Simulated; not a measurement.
**GePH₃ (triplet): PBE, r2SCAN, PBE0, B3LYP, wB97M-V, B2PLYP over vertical spin and charge gaps, cc-pVTZ**

Aim: run GePH₃ (triplet) with these functionals over vertical spin and charge gaps, and hold them against the top wave-function level at the same points.

Method: cc-pVTZ, all electrons in the functionals, frozen cores in the correlation of double hybrids and RPA; program: unnamed code, Gaussian basis.

Plan: PBE, r2SCAN, PBE0, B3LYP, wB97M-V, B2PLYP, at charge 0, triplet; charge 0, singlet; charge 0, quintet; charge 1, doublet; charge 1, quartet (not every functional at every point).

9 further runs of the same task are left out: 2 for a known fault of the program, 1 that didn't finish, 6 set aside as unsound or not needed. Runs told in other sessions of the task aren't counted.

### Step 1. The system

The geometry is a PBE0/def2-TZVP stationary point (not a proven minimum). No spin-orbit coupling is included. The filled d shell of Ge may be among the frozen orbitals whatever the setting's name suggests.

5 atoms, charge 0, spin multiplicity 3.

Atoms are counted from 1 here; the program's logs count them from 0.

Bond lengths: Ge1–P2 2.312 Å, Ge1–H3 1.539 Å, Ge1–H4 1.539 Å, Ge1–H5 1.539 Å. Angles: P2–Ge1–H3 110.1°, P2–Ge1–H4 110.1°, P2–Ge1–H5 110.1°, H3–Ge1–H4 108.8°, H3–Ge1–H5 108.8°, H4–Ge1–H5 108.8°.

No dispersion term is added; wB97M-V holds VV10 nonlocal correlation. B3LYP takes the VWN-RPA correlation.

The geometry shown and the zero of energy belong to the point charge 0, triplet. The yardstick, UCCSDT(Q), and other wave-function levels (R restricted, U unrestricted, valence and pair active spaces) come from earlier runs.

### Step 2. PBE, charge 0, triplet

in.yaml reads:

```yaml
crystal:
  periodic: [false, false, false]
  atoms:
    - {symbol: Ge, position_ang: [-0.656484, -0.004808, 0.000881]}
    - {symbol: P, position_ang: [1.655316, 0.012124, -0.002222]}
    - {symbol: H, position_ang: [-1.195968, 1.436850, 0.003923]}
    - {symbol: H, position_ang: [-1.178396, -0.733455, 1.252326]}
    - {symbol: H, position_ang: [-1.181787, -0.729442, -1.251475]}
basis:
  gaussian: {orbitals: cc-pVTZ}
magnetization: {spin_polarized: true, initial_magnetization: 2}
hamiltonian: {xc: {name: PBE}}
output: {orbitals: {seedname: orbitals}}
```

Launch:

```
$ dft run in.yaml --threads 2 --pin off --events-out ev --progress --plain --max-ram 24576MiB --backend cuda --devices 0, --max-vram 18GiB
```

The program printed (excerpt; [...] marks lines left out):

```text
Functional definition: PBE
  name "PBE"
  cite "Perdew, Burke & Ernzerhof, Phys. Rev. Lett. 77, 3865 (1996) doi:10.1103/PhysRevLett.77.3865"
  parent pbe
[...]
802 factors; their error is unknown
[...]
mean field -65842.35427104 eV, -2419.6618899101 hartree, gradient 4.1e-5 eV, S^2 2.006333; 0 other end points of the search recorded, 0 dependent functions left out
reference -65842.35430742 eV, -2419.6618912469 hartree; 26, 24 occupied and 93, 95 virtual orbitals, 802 factors
Total energy: -65842.35430742 eV, -2419.6618912469 hartree
```

Wall time 10 s (1 × H100 (card shared with other runs) with 2 threads of AMD EPYC 7R13, shared host); peak host memory 0.76 GiB.

From the report: ⟨S²⟩ of the determinant 2.006 (pure triplet: 2.00).

### Step 3. PBE, charge 0, singlet

in.yaml, as its differences from that of step 2:

```diff
@@ -10,3 +10,3 @@
   gaussian: {orbitals: cc-pVTZ}
-magnetization: {spin_polarized: true, initial_magnetization: 2}
+magnetization: {spin_polarized: true, initial_magnetization: 0}
 hamiltonian: {xc: {name: PBE}}
```

Launch:

```
$ dft run in.yaml --threads 1 --pin off --events-out ev --progress --plain --max-ram 4096MiB --backend cpu
```

The program printed (excerpt; [...] marks lines left out):

```text
Functional definition: PBE
  name "PBE"
  cite "Perdew, Burke & Ernzerhof, Phys. Rev. Lett. 77, 3865 (1996) doi:10.1103/PhysRevLett.77.3865"
  parent pbe
[...]
802 factors; their error is unknown
[...]
mean field -65842.04300756 eV, -2419.6504511881 hartree, gradient 1.9e-6 eV, S^2 1.009461; 10 other end points of the search recorded, 0 dependent functions left out
reference -65842.04304333 eV, -2419.6504525027 hartree; 25, 25 occupied and 94, 94 virtual orbitals, 802 factors
Total energy: -65842.04304333 eV, -2419.6504525027 hartree
```

It took 36 s on 1 thread of AMD EPYC 7R13, shared host; peak memory 0.29 GiB.

From the report: ⟨S²⟩ of the determinant 1.009 (pure singlet: 0.00). The determinant of PBE (⟨S²⟩ 1.01) is far from a pure spin state, so its energy mixes those of several spin states; that is harmless only where they are near-degenerate.

From charge 0, triplet: +7.2 kcal/mol.

### Step 4. PBE, charge 0, quintet

in.yaml, as its differences from that of step 3:

```diff
@@ -10,3 +10,3 @@
   gaussian: {orbitals: cc-pVTZ}
-magnetization: {spin_polarized: true, initial_magnetization: 0}
+magnetization: {spin_polarized: true, initial_magnetization: 4}
 hamiltonian: {xc: {name: PBE}}
```

Launch:

```
$ dft run in.yaml --threads 2 --pin off --events-out ev --progress --plain --max-ram 24576MiB --backend cuda --devices 0, --max-vram 18GiB
```

The program printed (excerpt; [...] marks lines left out):

```text
Functional definition: PBE
  name "PBE"
  cite "Perdew, Burke & Ernzerhof, Phys. Rev. Lett. 77, 3865 (1996) doi:10.1103/PhysRevLett.77.3865"
  parent pbe
[...]
802 factors; their error is unknown
[...]
mean field -65836.89036648 eV, -2419.4610951210 hartree, gradient 1.4e-5 eV, S^2 6.001633; 5 other end points of the search recorded, 0 dependent functions left out
reference -65836.89040525 eV, -2419.4610965457 hartree; 27, 23 occupied and 92, 96 virtual orbitals, 802 factors
Total energy: -65836.89040525 eV, -2419.4610965457 hartree
```

Run time: 12 s. Hardware: 1 × H100 (card shared with other runs) with 2 threads of AMD EPYC 7R13, shared host; peak host memory 0.77 GiB.

From the report: ⟨S²⟩ of the determinant 6.002 (pure quintet: 6.00).

From charge 0, triplet: +126.0 kcal/mol.

### Step 5. PBE, charge 1, doublet

in.yaml, as its differences from that of step 4:

```diff
@@ -10,3 +10,4 @@
   gaussian: {orbitals: cc-pVTZ}
-magnetization: {spin_polarized: true, initial_magnetization: 4}
+total_charge: 1
+magnetization: {spin_polarized: true, initial_magnetization: 1}
 hamiltonian: {xc: {name: PBE}}
```

Launched as before.

The program printed (excerpt; [...] marks lines left out):

```text
Functional definition: PBE
  name "PBE"
  cite "Perdew, Burke & Ernzerhof, Phys. Rev. Lett. 77, 3865 (1996) doi:10.1103/PhysRevLett.77.3865"
  parent pbe
[...]
802 factors; their error is unknown
[...]
mean field -65832.99986832 eV, -2419.3181219507 hartree, gradient 2.3e-6 eV, S^2 0.765417; 14 other end points of the search recorded, 0 dependent functions left out
reference -65832.99990577 eV, -2419.3181233269 hartree; 25, 24 occupied and 94, 95 virtual orbitals, 802 factors
Total energy: -65832.99990577 eV, -2419.3181233269 hartree
```

Wall time 10 s (1 × H100 (card shared with other runs) with 2 threads of AMD EPYC 7R13, shared host); peak host memory 0.78 GiB.

From the report: ⟨S²⟩ of the determinant 0.765 (pure doublet: 0.75).

From charge 0, triplet: +215.7 kcal/mol.

### Step 6. PBE, charge 1, quartet

in.yaml, as its differences from that of step 5:

```diff
@@ -11,3 +11,3 @@
 total_charge: 1
-magnetization: {spin_polarized: true, initial_magnetization: 1}
+magnetization: {spin_polarized: true, initial_magnetization: 3}
 hamiltonian: {xc: {name: PBE}}
```

The command is unchanged.

The program printed (excerpt; [...] marks lines left out):

```text
Functional definition: PBE
  name "PBE"
  cite "Perdew, Burke & Ernzerhof, Phys. Rev. Lett. 77, 3865 (1996) doi:10.1103/PhysRevLett.77.3865"
  parent pbe
[...]
802 factors; their error is unknown
[...]
mean field -65832.47678552 eV, -2419.2988990124 hartree, gradient 7.4e-6 eV, S^2 3.751795; 4 other end points of the search recorded, 0 dependent functions left out
reference -65832.47682453 eV, -2419.2989004460 hartree; 26, 23 occupied and 93, 96 virtual orbitals, 802 factors
Total energy: -65832.47682453 eV, -2419.2989004460 hartree
```

Wall time 18 s (1 × H100 (card shared with other runs) with 2 threads of AMD EPYC 7R13, shared host); peak host memory 0.77 GiB.

From the report: ⟨S²⟩ of the determinant 3.752 (pure quartet: 3.75).

From charge 0, triplet: +227.8 kcal/mol.

### Step 7. r2SCAN, charge 0, triplet

in.yaml, as its differences from that of step 6:

```diff
@@ -10,5 +10,4 @@
   gaussian: {orbitals: cc-pVTZ}
-total_charge: 1
-magnetization: {spin_polarized: true, initial_magnetization: 3}
-hamiltonian: {xc: {name: PBE}}
-output: {orbitals: {seedname: orbitals}}
+magnetization: {spin_polarized: true, initial_magnetization: 2}
+hamiltonian: {xc: {name: r2SCAN}}
+output: {forces: true}
```

The command is unchanged.

The program printed:

```text
Functional definition: r2SCAN
  name "r2SCAN"
  cite "Furness, Kaplan, Ning, Perdew & Sun, J. Phys. Chem. Lett. 11, 8208 (2020) doi:10.1021/acs.jpclett.0c02405"
  cite "Furness, Kaplan, Ning, Perdew & Sun, J. Phys. Chem. Lett. 11, 9248 (2020) doi:10.1021/acs.jpclett.0c03077"
  parent r2scan
  parameter k0 = 0.174
  parameter k1 = 0.065
  parameter a1 = 4.9479
  exchange = r2scan_x(k0 = k0, k1 = k1, a1 = a1)
  correlation = r2scan_c
802 factors; their error is unknown
mean field evaluation 1: about -65853.7937 eV, gradient 1.2e1 eV
mean field evaluation 2: about -65854.1910 eV, gradient 8.0e0 eV
mean field evaluation 4: about -65854.5313 eV, gradient 9.6e-1 eV
mean field evaluation 8: about -65854.5263 eV, gradient 3.0e-2 eV
mean field evaluation 16: about -65854.5264 eV, gradient 3.5e-5 eV
mean field -65854.52635548 eV, -2420.1092057628 hartree, gradient 3.5e-5 eV, S^2 2.012437; 0 other end points of the search recorded, 0 dependent functions left out
the calculation of the forces begins
reference -65854.52636830 eV, -2420.1092062339 hartree; 26, 24 occupied and 93, 95 virtual orbitals, 802 factors
Total energy: -65854.52636830 eV, -2420.1092062339 hartree
Atom 0 at    -0.656484    -0.004808     0.000881 Å, force    -0.032270    -0.000133     0.000043 eV/Å
Atom 1 at     1.655316     0.012124    -0.002222 Å, force    -0.027486    -0.000259     0.000037 eV/Å
Atom 2 at    -1.195968     1.436850     0.003923 Å, force     0.020530    -0.090256    -0.000172 eV/Å
Atom 3 at    -1.178396    -0.733455     1.252326 Å, force     0.019507     0.045449    -0.078180 eV/Å
Atom 4 at    -1.181787    -0.729442    -1.251475 Å, force     0.019719     0.045199     0.078272 eV/Å
Dipole moment:    -0.137043    -0.001016     0.000184 e Å
```

Wall time 8 s (1 × H100 (card shared with other runs) with 2 threads of AMD EPYC 7R13, shared host); peak host memory 0.79 GiB.

From the report: ⟨S²⟩ of the determinant 2.012 (pure triplet: 2.00).

### Step 8. r2SCAN, charge 0, singlet

in.yaml, as its differences from that of step 7:

```diff
@@ -10,3 +10,3 @@
   gaussian: {orbitals: cc-pVTZ}
-magnetization: {spin_polarized: true, initial_magnetization: 2}
+magnetization: {spin_polarized: true, initial_magnetization: 0}
 hamiltonian: {xc: {name: r2SCAN}}
```

Launch:

```
$ dft run in.yaml --threads 1 --pin off --events-out ev --progress --plain --max-ram 4096MiB --backend cpu
```

The program printed:

```text
Functional definition: r2SCAN
  name "r2SCAN"
  cite "Furness, Kaplan, Ning, Perdew & Sun, J. Phys. Chem. Lett. 11, 8208 (2020) doi:10.1021/acs.jpclett.0c02405"
  cite "Furness, Kaplan, Ning, Perdew & Sun, J. Phys. Chem. Lett. 11, 9248 (2020) doi:10.1021/acs.jpclett.0c03077"
  parent r2scan
  parameter k0 = 0.174
  parameter k1 = 0.065
  parameter a1 = 4.9479
  exchange = r2scan_x(k0 = k0, k1 = k1, a1 = a1)
  correlation = r2scan_c
802 factors; their error is unknown
mean field evaluation 1: about -65852.2434 eV, gradient 1.2e1 eV
mean field evaluation 2: about -65852.1934 eV, gradient 1.0e1 eV
mean field evaluation 4: about -65852.8468 eV, gradient 3.4e0 eV
mean field evaluation 8: about -65852.8809 eV, gradient 2.5e0 eV
mean field evaluation 16: about -65854.2546 eV, gradient 3.0e-5 eV
mean field evaluation 32: about -65854.2546 eV, gradient 8.6e-3 eV
mean field evaluation 64: about -65854.2546 eV, gradient 1.1e-3 eV
mean field evaluation 96: about -65854.2546 eV, gradient 3.2e-2 eV
mean field evaluation 128: about -65854.2546 eV, gradient 5.9e-3 eV
mean field -65854.25461886 eV, -2420.0992196260 hartree, gradient 1.9e-10 eV, S^2 1.019397; 14 other end points of the search recorded, 0 dependent functions left out
the calculation of the forces begins
reference -65854.25463150 eV, -2420.0992200905 hartree; 25, 25 occupied and 94, 94 virtual orbitals, 802 factors
WARN: the results are in doubt because the forces break the atoms' symmetry
Total energy: -65854.25463150 eV, -2420.0992200905 hartree
Atom 0 at    -0.656484    -0.004808     0.000881 Å, force     0.008653     0.000743     0.003902 eV/Å
Atom 1 at     1.655316     0.012124    -0.002222 Å, force    -0.055534    -0.000338     0.000744 eV/Å
Atom 2 at    -1.195968     1.436850     0.003923 Å, force     0.016499    -0.083557     0.000756 eV/Å
Atom 3 at    -1.178396    -0.733455     1.252326 Å, force     0.016664     0.043814    -0.074225 eV/Å
Atom 4 at    -1.181787    -0.729442    -1.251475 Å, force     0.013718     0.039338     0.068824 eV/Å
Dipole moment:    -0.139671    -0.000989     0.000433 e Å
In doubt: the forces break the atoms' symmetry
```

It took 2.2 min on 1 thread of AMD EPYC 7R13, shared host; peak memory 0.34 GiB.

From the report: ⟨S²⟩ of the determinant 1.019 (pure singlet: 0.00). The determinant of r2SCAN (⟨S²⟩ 1.02) is far from a pure spin state, so its energy mixes those of several spin states; that is harmless only where they are near-degenerate. The program marks this result as in doubt; its last lines say why.

From charge 0, triplet: +6.3 kcal/mol.

### Step 9. r2SCAN, charge 0, quintet

in.yaml, as its differences from that of step 8:

```diff
@@ -10,4 +10,3 @@
   gaussian: {orbitals: cc-pVTZ}
-magnetization: {spin_polarized: true, initial_magnetization: 0}
+magnetization: {spin_polarized: true, initial_magnetization: 4}
 hamiltonian: {xc: {name: r2SCAN}}
-output: {forces: true}
```

Launch:

```
$ dft run in.yaml --threads 2 --pin off --events-out ev --progress --plain --max-ram 24576MiB --backend cuda --devices 0, --max-vram 18GiB
```

The program printed (excerpt; [...] marks lines left out):

```text
Functional definition: r2SCAN
  name "r2SCAN"
  cite "Furness, Kaplan, Ning, Perdew & Sun, J. Phys. Chem. Lett. 11, 8208 (2020) doi:10.1021/acs.jpclett.0c02405"
  cite "Furness, Kaplan, Ning, Perdew & Sun, J. Phys. Chem. Lett. 11, 9248 (2020) doi:10.1021/acs.jpclett.0c03077"
  parent r2scan
[...]
802 factors; their error is unknown
[...]
mean field -65848.96302166 eV, -2419.9047570157 hartree, gradient 7.4e-5 eV, S^2 6.003447; 0 other end points of the search recorded, 0 dependent functions left out
reference -65848.96303560 eV, -2419.9047575281 hartree; 27, 23 occupied and 92, 96 virtual orbitals, 802 factors
Total energy: -65848.96303560 eV, -2419.9047575281 hartree
```

Run time: 12 s. Hardware: 1 × H100 (card shared with other runs) with 2 threads of AMD EPYC 7R13, shared host; peak host memory 0.79 GiB.

From the report: ⟨S²⟩ of the determinant 6.003 (pure quintet: 6.00).

From charge 0, triplet: +128.3 kcal/mol.

### Step 10. r2SCAN, charge 1, doublet

in.yaml, as its differences from that of step 9:

```diff
@@ -10,3 +10,4 @@
   gaussian: {orbitals: cc-pVTZ}
-magnetization: {spin_polarized: true, initial_magnetization: 4}
+total_charge: 1
+magnetization: {spin_polarized: true, initial_magnetization: 1}
 hamiltonian: {xc: {name: r2SCAN}}
```

The command is unchanged.

The program printed (excerpt; [...] marks lines left out):

```text
Functional definition: r2SCAN
  name "r2SCAN"
  cite "Furness, Kaplan, Ning, Perdew & Sun, J. Phys. Chem. Lett. 11, 8208 (2020) doi:10.1021/acs.jpclett.0c02405"
  cite "Furness, Kaplan, Ning, Perdew & Sun, J. Phys. Chem. Lett. 11, 9248 (2020) doi:10.1021/acs.jpclett.0c03077"
  parent r2scan
[...]
802 factors; their error is unknown
[...]
mean field -65844.94490507 eV, -2419.7570939547 hartree, gradient 4.7e-6 eV, S^2 1.067547; 17 other end points of the search recorded, 0 dependent functions left out
reference -65844.94491850 eV, -2419.7570944482 hartree; 25, 24 occupied and 94, 95 virtual orbitals, 802 factors
Total energy: -65844.94491850 eV, -2419.7570944482 hartree
```

Run time: 22 s. Hardware: 1 × H100 (card shared with other runs) with 2 threads of AMD EPYC 7R13, shared host; peak host memory 0.81 GiB.

From the report: ⟨S²⟩ of the determinant 1.068 (pure doublet: 0.75).

From charge 0, triplet: +221.0 kcal/mol.

### Step 11. r2SCAN, charge 1, quartet

in.yaml, as its differences from that of step 10:

```diff
@@ -11,3 +11,3 @@
 total_charge: 1
-magnetization: {spin_polarized: true, initial_magnetization: 1}
+magnetization: {spin_polarized: true, initial_magnetization: 3}
 hamiltonian: {xc: {name: r2SCAN}}
```

Launched as before.

The program printed (excerpt; [...] marks lines left out):

```text
Functional definition: r2SCAN
  name "r2SCAN"
  cite "Furness, Kaplan, Ning, Perdew & Sun, J. Phys. Chem. Lett. 11, 8208 (2020) doi:10.1021/acs.jpclett.0c02405"
  cite "Furness, Kaplan, Ning, Perdew & Sun, J. Phys. Chem. Lett. 11, 9248 (2020) doi:10.1021/acs.jpclett.0c03077"
  parent r2scan
[...]
802 factors; their error is unknown
[...]
mean field -65844.58989529 eV, -2419.7440475857 hartree, gradient 4.5e-5 eV, S^2 3.753594; 4 other end points of the search recorded, 0 dependent functions left out
reference -65844.58990902 eV, -2419.7440480905 hartree; 26, 23 occupied and 93, 96 virtual orbitals, 802 factors
Total energy: -65844.58990902 eV, -2419.7440480905 hartree
```

Run time: 16 s. Hardware: 1 × H100 (card shared with other runs) with 2 threads of AMD EPYC 7R13, shared host; peak host memory 0.81 GiB.

From the report: ⟨S²⟩ of the determinant 3.754 (pure quartet: 3.75).

From charge 0, triplet: +229.1 kcal/mol.

### Step 12. PBE0, charge 0, triplet

in.yaml, as its differences from that of step 11:

```diff
@@ -10,4 +10,4 @@
   gaussian: {orbitals: cc-pVTZ}
-total_charge: 1
-magnetization: {spin_polarized: true, initial_magnetization: 3}
-hamiltonian: {xc: {name: r2SCAN}}
+magnetization: {spin_polarized: true, initial_magnetization: 2}
+hamiltonian: {xc: {name: PBE0}}
+output: {forces: true, orbitals: {seedname: orbitals}}
```

Same command.

The program printed (excerpt; [...] marks lines left out):

```text
Functional definition: PBE0
  name "PBE0"
  cite "Adamo & Barone, J. Chem. Phys. 110, 6158 (1999) doi:10.1063/1.478522"
  cite "Perdew, Burke & Ernzerhof, Phys. Rev. Lett. 77, 3865 (1996) doi:10.1103/PhysRevLett.77.3865"
  parent pbe
[...]
878 factors; their error is unknown
[...]
mean field -65844.80425670 eV, -2419.7519252225 hartree, gradient 2.9e-5 eV, S^2 2.008491; 0 other end points of the search recorded, 0 dependent functions left out
[...]
Atom 1 at     1.655316     0.012124    -0.002222 Å, force     0.034648     0.000254    -0.000047 eV/Å
Atom 2 at    -1.195968     1.436850     0.003923 Å, force     0.008764    -0.019637    -0.000043 eV/Å
Atom 3 at    -1.178396    -0.733455     1.252326 Å, force     0.008527     0.009943    -0.017050 eV/Å
Atom 4 at    -1.181787    -0.729442    -1.251475 Å, force     0.008573     0.009889     0.017059 eV/Å
Dipole moment:    -0.128916    -0.000943     0.000173 e Å
```

Run time: 9.5 s. Hardware: 1 × H100 (card shared with other runs) with 2 threads of AMD EPYC 7R13, shared host; peak host memory 0.79 GiB.

From the report: ⟨S²⟩ of the determinant 2.008 (pure triplet: 2.00).

(Continued in part 2 of 3.)
